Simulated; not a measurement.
# CH6OSSi: a spread of methods and bases, part 2 of 2

Gaussian basis; the settings change from run to run.

### Step 6. PBE0-DH/cc-pVDZ

This run has charge +1, multiplicity 2, high accuracy.

Input file in.yaml:

```yaml
crystal:
  periodic: [false, false, false]
  atoms:
    - {symbol: C, position_ang: [-1.337787, 0.239691, -1.025440]}
    - {symbol: S, position_ang: [-0.766757, -1.193047, -0.062156]}
    - {symbol: Si, position_ang: [0.745344, -0.265425, 1.096705]}
    - {symbol: O, position_ang: [1.995865, 0.321789, 0.201153]}
    - {symbol: H, position_ang: [-0.527283, 0.659985, -1.619197]}
    - {symbol: H, position_ang: [-1.753316, 1.004902, -0.370050]}
    - {symbol: H, position_ang: [-2.119817, -0.118827, -1.693827]}
    - {symbol: H, position_ang: [1.175007, -1.325645, 2.044031]}
    - {symbol: H, position_ang: [0.218718, 0.929464, 1.795495]}
    - {symbol: H, position_ang: [2.453026, -0.303987, -0.363814]}
basis:
  gaussian: {orbitals: cc-pVDZ}
total_charge: 1
magnetization: {spin_polarized: true, initial_magnetization: 1}
hamiltonian: {xc: {name: PBE0-DH}}
accuracy: high
output: {forces: true}
```

Started as:

```
$ dft run in.yaml --threads 2 --pin off --events-out ev --progress --plain --max-ram 4352MiB
```

The log of the run, cut to the lines that bear on the results:

```text
Functional definition: PBE0-DH
  name "PBE0-DH"
  cite "Brémond & Adamo, J. Chem. Phys. 135, 024106 (2011) doi:10.1063/1.3604569"
  cite "Perdew, Burke & Ernzerhof, Phys. Rev. Lett. 77, 3865 (1996) doi:10.1103/PhysRevLett.77.3865"
[...]
2232 factors; integrals over basis functions are off by at most 4.0e-9 eV
[...]
mean field -21872.86330356 eV, -803.8129004466 hartree, gradient 4.2e-8 eV, S^2 0.756048; 3 other end points of the search recorded, 0 dependent functions left out
12 core orbitals not correlated: weight in the atoms' cores, before any rotation towards them, 1.000 or more for the frozen orbitals, at most 0.000 for the correlated occupied ones
reference -21872.86330531 eV, -803.8129005109 hartree; 13, 12 occupied and 69, 70 virtual orbitals, 2232 factors
second order -18.31357059 eV of doubles, -0.00000000 eV of singles
[...]
Total energy: -21875.15250163 eV, -803.8970269241 hartree
Atom 0 at    -1.337787     0.239691    -1.025440 Å, force    -0.383557    -0.729201    -0.232638 eV/Å
Atom 1 at    -0.766757    -1.193047    -0.062156 Å, force    -1.591212     0.014184    -1.425578 eV/Å
Atom 2 at     0.745344    -0.265425     1.096705 Å, force     2.261577     1.044612     2.504128 eV/Å
Atom 3 at     1.995865     0.321789     0.201153 Å, force    -0.381952    -0.082449    -0.709860 eV/Å
Atom 4 at    -0.527283     0.659985    -1.619197 Å, force     0.484044     0.083630     0.021185 eV/Å
Atom 5 at    -1.753316     1.004902    -0.370050 Å, force     0.051223     0.159296     0.431386 eV/Å
Atom 6 at    -2.119817    -0.118827    -1.693827 Å, force    -0.127728    -0.137037    -0.087761 eV/Å
Atom 7 at     1.175007    -1.325645     2.044031 Å, force    -0.244332    -0.174507    -0.212979 eV/Å
Atom 8 at     0.218718     0.929464     1.795495 Å, force    -0.498959    -0.132359    -0.197475 eV/Å
Atom 9 at     2.453026    -0.303987    -0.363814 Å, force     0.430895    -0.046169    -0.090409 eV/Å
Dipole moment:    -0.456693    -0.187541    -0.355615 e Å
```

Run time: 40 s. Hardware: 2 threads of Arm Neoverse V1, shared host; peak memory 0.84 GiB.

Largest force 3.532 eV/Å, ⟨S²⟩ 0.756.

### Step 7. B2PLYP/aug-cc-pVDZ

Changes to in.yaml since step 6:

```diff
@@ -14,7 +14,4 @@
 basis:
-  gaussian: {orbitals: cc-pVDZ}
-total_charge: 1
-magnetization: {spin_polarized: true, initial_magnetization: 1}
-hamiltonian: {xc: {name: PBE0-DH}}
-accuracy: high
+  gaussian: {orbitals: aug-cc-pVDZ}
+hamiltonian: {xc: {name: B2PLYP}}
 output: {forces: true}
```

Same command.

The log of the run, cut to the lines that bear on the results:

```text
Functional definition: B2PLYP
  name "B2PLYP"
  cite "Grimme, J. Chem. Phys. 124, 034108 (2006) doi:10.1063/1.2148954"
  cite "Becke, Phys. Rev. A 38, 3098 (1988) doi:10.1103/PhysRevA.38.3098"
  cite "Lee, Yang & Parr, Phys. Rev. B 37, 785 (1988) doi:10.1103/PhysRevB.37.785"
[...]
1517 factors; integrals over basis functions are off by at most 6.1e-4 eV
[...]
mean field -21881.48138568 eV, -804.1296091228 hartree, gradient 6.0e-6 eV, S^2 0.000000; 0 other end points of the search recorded, 0 dependent functions left out
12 core orbitals not correlated: weight in the atoms' cores, before any rotation towards them, 1.000 or more for the frozen orbitals, at most 0.000 for the correlated occupied ones
reference -21881.48159937 eV, -804.1296169758 hartree; 13, 13 occupied and 129, 129 virtual orbitals, 1517 factors
second order -20.14129399 eV of doubles, -0.00000000 eV of singles
[...]
Atom 0 at    -1.337787     0.239691    -1.025440 Å, force    -0.096396     0.225568    -0.161172 eV/Å
Atom 1 at    -0.766757    -1.193047    -0.062156 Å, force    -0.245731    -0.685310    -0.032519 eV/Å
Atom 2 at     0.745344    -0.265425     1.096705 Å, force    -0.728657    -0.316975     1.124787 eV/Å
Atom 3 at     1.995865     0.321789     0.201153 Å, force     1.047345     0.660848    -0.707076 eV/Å
Atom 4 at    -0.527283     0.659985    -1.619197 Å, force     0.149665     0.094618    -0.142760 eV/Å
Atom 5 at    -1.753316     1.004902    -0.370050 Å, force    -0.099960     0.168570     0.123189 eV/Å
Atom 6 at    -2.119817    -0.118827    -1.693827 Å, force    -0.160562    -0.045109    -0.145692 eV/Å
Atom 7 at     1.175007    -1.325645     2.044031 Å, force     0.027979    -0.054461     0.056330 eV/Å
Atom 8 at     0.218718     0.929464     1.795495 Å, force    -0.026526     0.071474     0.029606 eV/Å
Atom 9 at     2.453026    -0.303987    -0.363814 Å, force     0.132844    -0.119224    -0.144694 eV/Å
Dipole moment:     0.019563     0.058183    -0.203106 e Å
```

Wall time 16 s (2 threads of Arm Neoverse V1, shared host); peak memory 0.57 GiB.

Largest force 1.426 eV/Å, dipole 1.02 D.

### Step 8. PBE/6-31G*

Options: atoms shaken by 0.03 Å, D3(BJ) dispersion.

Input file in.yaml:

```yaml
crystal:
  periodic: [false, false, false]
  atoms:
    - {symbol: C, position_ang: [-1.307507, 0.228387, -1.019575]}
    - {symbol: S, position_ang: [-0.734260, -1.174464, -0.065228]}
    - {symbol: Si, position_ang: [0.754418, -0.250334, 1.118155]}
    - {symbol: O, position_ang: [2.027930, 0.363531, 0.241049]}
    - {symbol: H, position_ang: [-0.594042, 0.661172, -1.628178]}
    - {symbol: H, position_ang: [-1.773758, 0.960496, -0.408117]}
    - {symbol: H, position_ang: [-2.145976, -0.216905, -1.669925]}
    - {symbol: H, position_ang: [1.157241, -1.289937, 2.040351]}
    - {symbol: H, position_ang: [0.205694, 0.960935, 1.806849]}
    - {symbol: H, position_ang: [2.492696, -0.307486, -0.402543]}
basis:
  gaussian: {orbitals: "6-31G*"}
hamiltonian: {xc: {name: PBE}, dispersion: d3bj}
```

The command is unchanged.

The log of the run:

```text
Functional definition: PBE
  name "PBE"
  cite "Perdew, Burke & Ernzerhof, Phys. Rev. Lett. 77, 3865 (1996) doi:10.1103/PhysRevLett.77.3865"
  parent pbe
  parameter kappa = 0.804
  parameter beta = 0.06672455060314922
  exchange = pbe_x(kappa = kappa, mu = beta*pi^2/3)
  correlation = pbe_c(beta = beta)
990 factors; their error is unknown
mean field evaluation 1: about -21874.1406 eV, gradient 6.5e1 eV
mean field evaluation 2: about -21841.9227 eV, gradient 1.4e2 eV
mean field evaluation 4: about -21882.3427 eV, gradient 9.2e0 eV
mean field evaluation 8: about -21882.5409 eV, gradient 1.7e-1 eV
mean field evaluation 16: about -21882.4689 eV, gradient 1.5e-4 eV
mean field -21882.46885909 eV, -804.1658981015 hartree, gradient 2.2e-5 eV, S^2 0.000000; 0 other end points of the search recorded, 0 dependent functions left out
reference -21882.46889156 eV, -804.1658992948 hartree; 25, 25 occupied and 55, 55 virtual orbitals, 990 factors
Total energy: -21882.68869539 eV, -804.1739769364 hartree
```

Run time: 1.1 s. Hardware: 2 threads of Arm Neoverse V1, shared host.

### Step 9. PBE/def2-TZVPD

This run has multiplicity 3, finite nuclei.

Input file in.yaml:

```yaml
crystal:
  periodic: [false, false, false]
  atoms:
    - {symbol: C, position_ang: [-1.337787, 0.239691, -1.025440]}
    - {symbol: S, position_ang: [-0.766757, -1.193047, -0.062156]}
    - {symbol: Si, position_ang: [0.745344, -0.265425, 1.096705]}
    - {symbol: O, position_ang: [1.995865, 0.321789, 0.201153]}
    - {symbol: H, position_ang: [-0.527283, 0.659985, -1.619197]}
    - {symbol: H, position_ang: [-1.753316, 1.004902, -0.370050]}
    - {symbol: H, position_ang: [-2.119817, -0.118827, -1.693827]}
    - {symbol: H, position_ang: [1.175007, -1.325645, 2.044031]}
    - {symbol: H, position_ang: [0.218718, 0.929464, 1.795495]}
    - {symbol: H, position_ang: [2.453026, -0.303987, -0.363814]}
basis:
  gaussian: {orbitals: def2-TZVPD, nuclear_model: gaussian}
magnetization: {spin_polarized: true, initial_magnetization: 2}
hamiltonian: {xc: {name: PBE}}
```

Launched as before.

The log of the run:

```text
Functional definition: PBE
  name "PBE"
  cite "Perdew, Burke & Ernzerhof, Phys. Rev. Lett. 77, 3865 (1996) doi:10.1103/PhysRevLett.77.3865"
  parent pbe
  parameter kappa = 0.804
  parameter beta = 0.06672455060314922
  exchange = pbe_x(kappa = kappa, mu = beta*pi^2/3)
  correlation = pbe_c(beta = beta)
1232 factors; their error is unknown
mean field evaluation 1: about -21866.3134 eV, gradient 6.1e1 eV
mean field evaluation 2: about -21788.9199 eV, gradient 1.3e2 eV
mean field evaluation 4: about -21872.0675 eV, gradient 3.6e1 eV
mean field evaluation 8: about -21881.2181 eV, gradient 1.2e0 eV
mean field evaluation 16: about -21881.2014 eV, gradient 6.7e-3 eV
mean field evaluation 32: about -21880.5388 eV, gradient 5.6e0 eV
mean field evaluation 64: about -21879.7875 eV, gradient 2.5e0 eV
mean field -21881.20141788 eV, -804.1193204960 hartree, gradient 1.4e-5 eV, S^2 2.003595; 6 other end points of the search recorded, 0 dependent functions left out
reference -21881.20148825 eV, -804.1193230820 hartree; 26, 24 occupied and 194, 196 virtual orbitals, 1232 factors
Total energy: -21881.20148825 eV, -804.1193230820 hartree
```

It took 20 s on 2 threads of Arm Neoverse V1, shared host.

⟨S²⟩ 2.004.

### Step 10. wB97M-V/6-31G*

Options: charge -1, multiplicity 2, atoms shaken by 0.15 Å, a grid of angular degree 47, finite nuclei, the search for lower states set to light.

Input file in.yaml:

```yaml
crystal:
  periodic: [false, false, false]
  atoms:
    - {symbol: C, position_ang: [-1.075041, 0.120945, -0.882199]}
    - {symbol: S, position_ang: [-0.830950, -1.500355, -0.055268]}
    - {symbol: Si, position_ang: [0.917275, -0.064567, 0.947786]}
    - {symbol: O, position_ang: [1.881696, 0.399305, -0.103144]}
    - {symbol: H, position_ang: [-0.579311, 0.578736, -1.432843]}
    - {symbol: H, position_ang: [-1.808669, 1.002560, -0.457429]}
    - {symbol: H, position_ang: [-2.149192, 0.157958, -1.606690]}
    - {symbol: H, position_ang: [1.279143, -1.134769, 2.017374]}
    - {symbol: H, position_ang: [0.191220, 0.817752, 1.722217]}
    - {symbol: H, position_ang: [2.687466, -0.532371, -0.212436]}
basis:
  gaussian: {orbitals: "6-31G*", final_grid: {core_spheres: 20, valence_spheres: 16, degree: 47}, nuclear_model: gaussian}
total_charge: -1
magnetization: {spin_polarized: true, initial_magnetization: 1}
hamiltonian: {xc: {name: wB97M-V}}
scf: {lower_state_search: light}
```

Same command.

The log of the run, cut to the lines that bear on the results:

```text
Functional definition: wB97M-V
  name "wB97M-V"
  cite "Mardirossian & Head-Gordon, J. Chem. Phys. 144, 214110 (2016) doi:10.1063/1.4952647"
  cite "Becke, J. Chem. Phys. 107, 8554 (1997) doi:10.1063/1.475007"
  cite "Vydrov & Van Voorhis, J. Chem. Phys. 133, 244103 (2010) doi:10.1063/1.3521275"
  # Of w^i u^j: cxij and so on, Table III.
[...]
  gx(w, u) = 1 - cx + cx01*u + cx10*w
  gss(w, u) = css00 + css04*u^4 + css10*w + css20*w^2 + css43*w^4*u^3
  gos(w, u) = cos00 + cos10*w + (cos20 + cos21*u)*w^2 + (cos60 + cos61*u)*w^6
[...]
      + integral(e_c_pw_mod_opposite_spin*gos(b97_w_opposite, b97_u_opposite)) + vv10(b, c)
797 factors; integrals over basis functions are off by at most 6.7e-4 eV
238 factors; integrals over basis functions are off by at most 5.1e-6 eV
[...]
mean field -21886.32692251 eV, -804.3076793171 hartree, gradient 5.2e-5 eV, S^2 0.752338; 2 other end points of the search recorded, 0 dependent functions left out
reference -21886.32696303 eV, -804.3076808063 hartree; 26, 25 occupied and 54, 55 virtual orbitals, 797 factors
Total energy: -21886.32696303 eV, -804.3076808063 hartree
```

It took 14 s on 2 threads of Arm Neoverse V1, shared host.

⟨S²⟩ 0.752.

### Step 11. All runs side by side

```csv
level,charge,multiplicity,geometry,functions,energy (eV),time
rPW86-PBE/aug-cc-pVTZ,0,1,shaken,330,-21919.830,31 s
PBEsol/aug-pcseg-2,0,1,shaken,330,-21842.864,13 s
B3LYP5/6-31G*,0,1,"relaxed, point charge",80,-21891.384,1.9 s
BHLYP/def2-TZVP,-1,2,shaken,172,-21894.730,14 s
PBE0-DH/cc-pVDZ,1,2,relaxed,94,-21875.153,40 s
B2PLYP/aug-cc-pVDZ,0,1,relaxed,154,-21886.920,16 s
PBE/6-31G*,0,1,shaken,80,-21882.689,1.1 s
PBE/def2-TZVPD,0,3,relaxed,220,-21881.201,20 s
wB97M-V/6-31G*,-1,2,shaken,80,-21886.327,14 s
```

### Step 12. Outcome

This closing draws on all 2 parts.

| quantity | value |
| --- | --- |
| runs | 9 |
| quickest | PBE/6-31G*, 1.1 s |
| slowest | PBE0-DH/cc-pVDZ, 40 s |

What this shows: The runs differ in state or geometry as well as level, so their energies can't be set against each other. PBE0-DH/cc-pVDZ took 34 times as long as PBE/6-31G*. The jobs differ in tasks and options as well as level. At the PBE0-D4/def2-TZVP geometry and in the same state, runs without warnings or point charges leave forces up to 1.43 eV/Å (B2PLYP/aug-cc-pVDZ), against 8.8 eV/Å where the atoms were moved.
